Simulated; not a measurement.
# CH₇BGaNO: one molecule under many settings, part 2 of 2

Gaussian basis; the settings change from run to run. The steps go on from the part before.

## 8. PBE-QIDH/def2-mTZVPP

This run has coordinates scaled by 0.96, the search for lower states set to off.

The input, in.yaml:

```yaml
crystal:
  periodic: [false, false, false]
  atoms:
    - {symbol: C, position_ang: [1.284778, 1.748667, -0.208749]}
    - {symbol: B, position_ang: [1.194430, 0.263678, -0.156348]}
    - {symbol: Ga, position_ang: [-0.545712, -0.727568, -0.172720]}
    - {symbol: N, position_ang: [-1.286268, -1.633742, 1.131383]}
    - {symbol: O, position_ang: [-1.476877, -0.714891, -1.631777]}
    - {symbol: H, position_ang: [0.462994, 2.253479, -0.616517]}
    - {symbol: H, position_ang: [2.177393, 2.116766, -0.619199]}
    - {symbol: H, position_ang: [1.316060, 2.017237, 0.818360]}
    - {symbol: H, position_ang: [2.174576, -0.333348, -0.044255]}
    - {symbol: H, position_ang: [-2.165308, -2.031877, 1.091132]}
    - {symbol: H, position_ang: [-0.893020, -1.734257, 2.007136]}
    - {symbol: H, position_ang: [-2.243046, -1.224152, -1.598436]}
basis:
  gaussian: {orbitals: def2-mTZVPP}
hamiltonian: {xc: {name: PBE-QIDH}}
scf: {lower_state_search: off}
output: {forces: true}
```

Started as:

```sh
dft run in.yaml --threads 2 --pin off --events-out ev --progress --plain --max-ram 22528MiB --backend cpu
```

Log:

```text
Functional definition: PBE-QIDH
  name "PBE-QIDH"
  cite "Brémond, Sancho-García, Pérez-Jiménez & Adamo, J. Chem. Phys. 141, 031101 (2014) doi:10.1063/1.4890314"
  cite "Perdew, Burke & Ernzerhof, Phys. Rev. Lett. 77, 3865 (1996) doi:10.1103/PhysRevLett.77.3865"
  parameter a = 3^(-1/3)
  parameter c = 1/3
  exchange = (1 - a)*pbe_x + a*exact_x
  correlation = (1 - c)*pbe_c + c*(mp2_os + mp2_ss)
these checks for a lower state are left out or cut short: starts, cluster_reference, orbital_swaps, neighbouring_geometries, increment
1450 factors; integrals over basis functions are off by at most 1.4e-3 eV
mean field evaluation 1: about -57704.2336 eV, gradient 6.6e1 eV
mean field evaluation 2: about -57704.2577 eV, gradient 6.6e1 eV
mean field evaluation 4: about -57711.9535 eV, gradient 5.8e0 eV
mean field evaluation 8: about -57712.0171 eV, gradient 4.8e-1 eV
mean field evaluation 16: about -57712.0177 eV, gradient 4.7e-4 eV
mean field -57712.01769177 eV, -2120.8775315621 hartree, gradient 5.4e-6 eV, S^2 0.000000; 0 other end points of the search recorded, 0 dependent functions left out
13 core orbitals not correlated: weight in the atoms' cores, before any rotation towards them, 1.000 or more for the frozen orbitals, at most 0.000 for the correlated occupied ones
reference -57712.01770463 eV, -2120.8775320347 hartree; 19, 19 occupied and 125, 125 virtual orbitals, 1450 factors
second order -25.63340598 eV of doubles, -0.00000000 eV of singles
the calculation of the forces begins
Total energy: -57720.56217329 eV, -2121.1915354662 hartree
Atom 0 at     1.284778     1.748667    -0.208749 Å, force     0.052226     0.332591    -0.296616 eV/Å
Atom 1 at     1.194430     0.263678    -0.156348 Å, force    -0.071474    -0.819885     0.013999 eV/Å
Atom 2 at    -0.545712    -0.727568    -0.172720 Å, force     1.017922     0.511008     0.092197 eV/Å
Atom 3 at    -1.286268    -1.633742     1.131383 Å, force     0.137349     0.001971    -0.189028 eV/Å
Atom 4 at    -1.476877    -0.714891    -1.631777 Å, force     0.651295     1.090746    -1.592651 eV/Å
Atom 5 at     0.462994     2.253479    -0.616517 Å, force    -1.186816     0.770728    -0.595888 eV/Å
Atom 6 at     2.177393     2.116766    -0.619199 Å, force     1.281362     0.574593    -0.597146 eV/Å
Atom 7 at     1.316060     2.017237     0.818360 Å, force     0.043351     0.343715     1.386674 eV/Å
Atom 8 at     2.174576    -0.333348    -0.044255 Å, force     0.988764    -0.548490     0.108177 eV/Å
Atom 9 at    -2.165308    -2.031877     1.091132 Å, force    -1.818630    -0.856945    -0.033204 eV/Å
Atom 10 at    -0.893020    -1.734257     2.007136 Å, force     0.772068    -0.251331     1.838275 eV/Å
Atom 11 at    -2.243046    -1.224152    -1.598436 Å, force    -1.867417    -1.148700    -0.134790 eV/Å
Dipole moment:    -0.007199    -0.009216     0.405955 e Å
Checks for a lower state left out: starts, cluster_reference, orbital_swaps, neighbouring_geometries, increment
```

Wall time 11 s (2 threads of AMD EPYC 7R13, shared host).

Largest force 2.197 eV/Å, dipole 1.95 D.

## 9. B2GP-PLYP/x2c-TZVPPall

Options: charge +1, multiplicity 2, a point charge of -1.00 e beside it, high accuracy.

The input, in.yaml:

```yaml
crystal:
  periodic: [false, false, false]
  atoms:
    - {symbol: C, position_ang: [1.338311, 1.821528, -0.217447]}
    - {symbol: B, position_ang: [1.244198, 0.274664, -0.162863]}
    - {symbol: Ga, position_ang: [-0.568450, -0.757883, -0.179917]}
    - {symbol: N, position_ang: [-1.339862, -1.701815, 1.178524]}
    - {symbol: O, position_ang: [-1.538414, -0.744678, -1.699767]}
    - {symbol: H, position_ang: [0.482286, 2.347374, -0.642205]}
    - {symbol: H, position_ang: [2.268118, 2.204964, -0.644999]}
    - {symbol: H, position_ang: [1.370896, 2.101288, 0.852458]}
    - {symbol: H, position_ang: [2.265184, -0.347238, -0.046099]}
    - {symbol: H, position_ang: [-2.255529, -2.116539, 1.136596]}
    - {symbol: H, position_ang: [-0.930229, -1.806517, 2.090767]}
    - {symbol: H, position_ang: [-2.336507, -1.275158, -1.665038]}
basis:
  gaussian: {orbitals: x2c-TZVPPall, point_charges: [{charge: -1.00, position_ang: [5.870, 0.510, 0.457]}]}
total_charge: 1
magnetization: {spin_polarized: true, initial_magnetization: 1}
hamiltonian: {xc: {name: B2GP-PLYP}}
accuracy: high
output: {forces: true}
```

The command is unchanged.

Log:

```text
Functional definition: B2GP-PLYP
  name "B2GP-PLYP"
  cite "Karton, Tarnopolsky, Lamère, Schatz & Martin, J. Phys. Chem. A 112, 12868 (2008) doi:10.1021/jp801805p"
  cite "Becke, Phys. Rev. A 38, 3098 (1988) doi:10.1103/PhysRevA.38.3098"
  cite "Lee, Yang & Parr, Phys. Rev. B 37, 785 (1988) doi:10.1103/PhysRevB.37.785"
  parameter a = 0.65
  parameter c = 0.36
  exchange = (1 - a)*b88_x + a*exact_x
  correlation = (1 - c)*lyp_c + c*(mp2_os + mp2_ss)
4738 factors; integrals over basis functions are off by at most 2.6e-8 eV
mean field evaluation 1: about -58211.6187 eV, gradient 6.7e1 eV
mean field evaluation 2: about -58211.7138 eV, gradient 6.7e1 eV
mean field evaluation 4: about -58227.1297 eV, gradient 1.6e1 eV
mean field evaluation 8: about -58228.5189 eV, gradient 8.0e-1 eV
mean field evaluation 16: about -58228.5369 eV, gradient 1.6e-2 eV
mean field evaluation 32: about -58228.5369 eV, gradient 8.8e-5 eV
mean field evaluation 64: about -58228.7906 eV, gradient 1.1e-3 eV
mean field evaluation 96: about -58201.5528 eV, gradient 5.9e1 eV
mean field evaluation 128: about -58228.5170 eV, gradient 1.4e0 eV
mean field -58228.79062918 eV, -2139.8685867303 hartree, gradient 1.9e-8 eV, S^2 0.757388; 6 other end points of the search recorded, 0 dependent functions left out
13 core orbitals not correlated: weight in the atoms' cores, before any rotation towards them, 1.000 or more for the frozen orbitals, at most 0.000 for the correlated occupied ones
reference -58228.79065232 eV, -2139.8685875807 hartree; 19, 18 occupied and 238, 239 virtual orbitals, 4738 factors
second order -28.86901746 eV of doubles, -0.00000000 eV of singles
the calculation of the forces begins
Total energy: -58239.18349860 eV, -2140.2505176371 hartree
Relativity: scalar
Atom 0 at     1.338311     1.821528    -0.217447 Å, force    -0.427152    -0.039131    -0.128111 eV/Å
Atom 1 at     1.244198     0.274664    -0.162863 Å, force     1.048627     0.603235     0.343992 eV/Å
Atom 2 at    -0.568450    -0.757883    -0.179917 Å, force     1.821659     2.314979    -3.334686 eV/Å
Atom 3 at    -1.339862    -1.701815     1.178524 Å, force    -1.181532    -1.649523     1.535145 eV/Å
Atom 4 at    -1.538414    -0.744678    -1.699767 Å, force     0.046414    -0.406820     1.139067 eV/Å
Atom 5 at     0.482286     2.347374    -0.642205 Å, force     0.094583    -0.032649     0.070945 eV/Å
Atom 6 at     2.268118     2.204964    -0.644999 Å, force    -0.081950    -0.289821     0.114894 eV/Å
Atom 7 at     1.370896     2.101288     0.852458 Å, force     0.062320    -0.071381    -0.091297 eV/Å
Atom 8 at     2.265184    -0.347238    -0.046099 Å, force    -0.466274    -0.153753    -0.083215 eV/Å
Atom 9 at    -2.255529    -2.116539     1.136596 Å, force    -0.615755    -0.090268     0.230153 eV/Å
Atom 10 at    -0.930229    -1.806517     2.090767 Å, force     0.215638    -0.110009     0.548329 eV/Å
Atom 11 at    -2.336507    -1.275158    -1.665038 Å, force    -0.141322    -0.045909    -0.333403 eV/Å
Dipole moment:    -0.190645    -0.689722     1.220289 e Å
```

Wall time 4.9 min (2 threads of AMD EPYC 7R13, shared host); peak memory 2.8 GiB.

Largest force 4.449 eV/Å, ⟨S²⟩ 0.757.

## 10. B3LYP/def2-TZVP

This run has atoms shaken by 0.08 Å, finite nuclei, D3(BJ) dispersion.

The input, in.yaml:

```yaml
crystal:
  periodic: [false, false, false]
  atoms:
    - {symbol: C, position_ang: [1.453003, 1.814893, -0.221653]}
    - {symbol: B, position_ang: [1.185408, 0.200908, -0.236800]}
    - {symbol: Ga, position_ang: [-0.531124, -0.806593, -0.074258]}
    - {symbol: N, position_ang: [-1.135341, -1.592858, 1.139787]}
    - {symbol: O, position_ang: [-1.443677, -0.826733, -1.573970]}
    - {symbol: H, position_ang: [0.414821, 2.314885, -0.695027]}
    - {symbol: H, position_ang: [2.179952, 2.268042, -0.604031]}
    - {symbol: H, position_ang: [1.301035, 2.053015, 0.828842]}
    - {symbol: H, position_ang: [2.287962, -0.382898, -0.056860]}
    - {symbol: H, position_ang: [-2.259703, -2.126084, 1.267891]}
    - {symbol: H, position_ang: [-0.855286, -1.916075, 2.058467]}
    - {symbol: H, position_ang: [-2.263944, -1.282746, -1.538517]}
basis:
  gaussian: {orbitals: def2-TZVP, nuclear_model: gaussian}
hamiltonian: {xc: {name: B3LYP}, dispersion: d3bj}
```

The command is unchanged.

Log:

```text
Functional definition: B3LYP
  name "B3LYP"
  cite "Stephens, Devlin, Chabalowski & Frisch, J. Phys. Chem. 98, 11623 (1994) doi:10.1021/j100096a001"
  cite "Becke, Phys. Rev. A 38, 3098 (1988) doi:10.1103/PhysRevA.38.3098"
  cite "Lee, Yang & Parr, Phys. Rev. B 37, 785 (1988) doi:10.1103/PhysRevB.37.785"
  cite "Vosko, Wilk & Nusair, Can. J. Phys. 58, 1200 (1980) doi:10.1139/p80-159"
  parameter a0 = 0.2
  parameter ax = 0.72
  parameter ac = 0.81
  exchange = (1 - a0 - ax)*slater_x + ax*b88_x + a0*exact_x
  correlation = (1 - ac)*vwn_rpa_c + ac*lyp_c
1366 factors; their error is unknown
mean field evaluation 1: about -57722.6809 eV, gradient 1.1e2 eV
mean field evaluation 2: about -57684.9052 eV, gradient 1.7e2 eV
mean field evaluation 4: about -57743.2264 eV, gradient 1.3e1 eV
mean field evaluation 8: about -57743.5695 eV, gradient 2.6e-1 eV
mean field evaluation 16: about -57743.7086 eV, gradient 1.3e-4 eV
mean field -57743.70862067 eV, -2122.0421517183 hartree, gradient 4.0e-5 eV, S^2 0.000000; 0 other end points of the search recorded, 0 dependent functions left out
reference -57743.70891954 eV, -2122.0421627016 hartree; 32, 32 occupied and 182, 182 virtual orbitals, 1366 factors
Total energy: -57744.07632003 eV, -2122.0556644203 hartree
```

It took 3.6 s on 2 threads of AMD EPYC 7R13, shared host.

## 11. The runs in one table

```
                 level  charge  multiplicity               geometry  functions  energy (eV)     time
        B97/def2-TZVPD       0             1                 shaken        268   -57736.156     13 s
         revPBE0/6-31G       0             1                relaxed         79   -57726.756    1.9 s
   B2PLYP/ANO-RCC-VTZP       0             1                 shaken        261   -58253.864     59 s
CAM-B3LYP/x2c-TZVPPall       0             1                 shaken        270   -58266.589      6 s
       wB97/def2-mTZVP       1             2                relaxed        138   -57738.786     18 s
       PBE0/def2-mTZVP       0             1  relaxed, point charge        138   -57731.907    4.4 s
  PBE-QIDH/def2-mTZVPP       0             1                 scaled        157   -57720.562     11 s
B2GP-PLYP/x2c-TZVPPall       1             2  relaxed, point charge        270   -58239.183  4.9 min
       B3LYP/def2-TZVP       0             1                 shaken        214   -57744.076    3.6 s
```

## 12. Summary of results

What follows sums up all 2 parts.

| quantity | value |
| --- | --- |
| runs | 9 |
| quickest | revPBE0/6-31G, 1.9 s |
| slowest | B2GP-PLYP/x2c-TZVPPall, 4.9 min |

The runs differ in state or geometry as well as level, so their energies can't be set against each other. B2GP-PLYP/x2c-TZVPPall took 154 times as long as revPBE0/6-31G. The jobs differ in tasks and options as well as level.
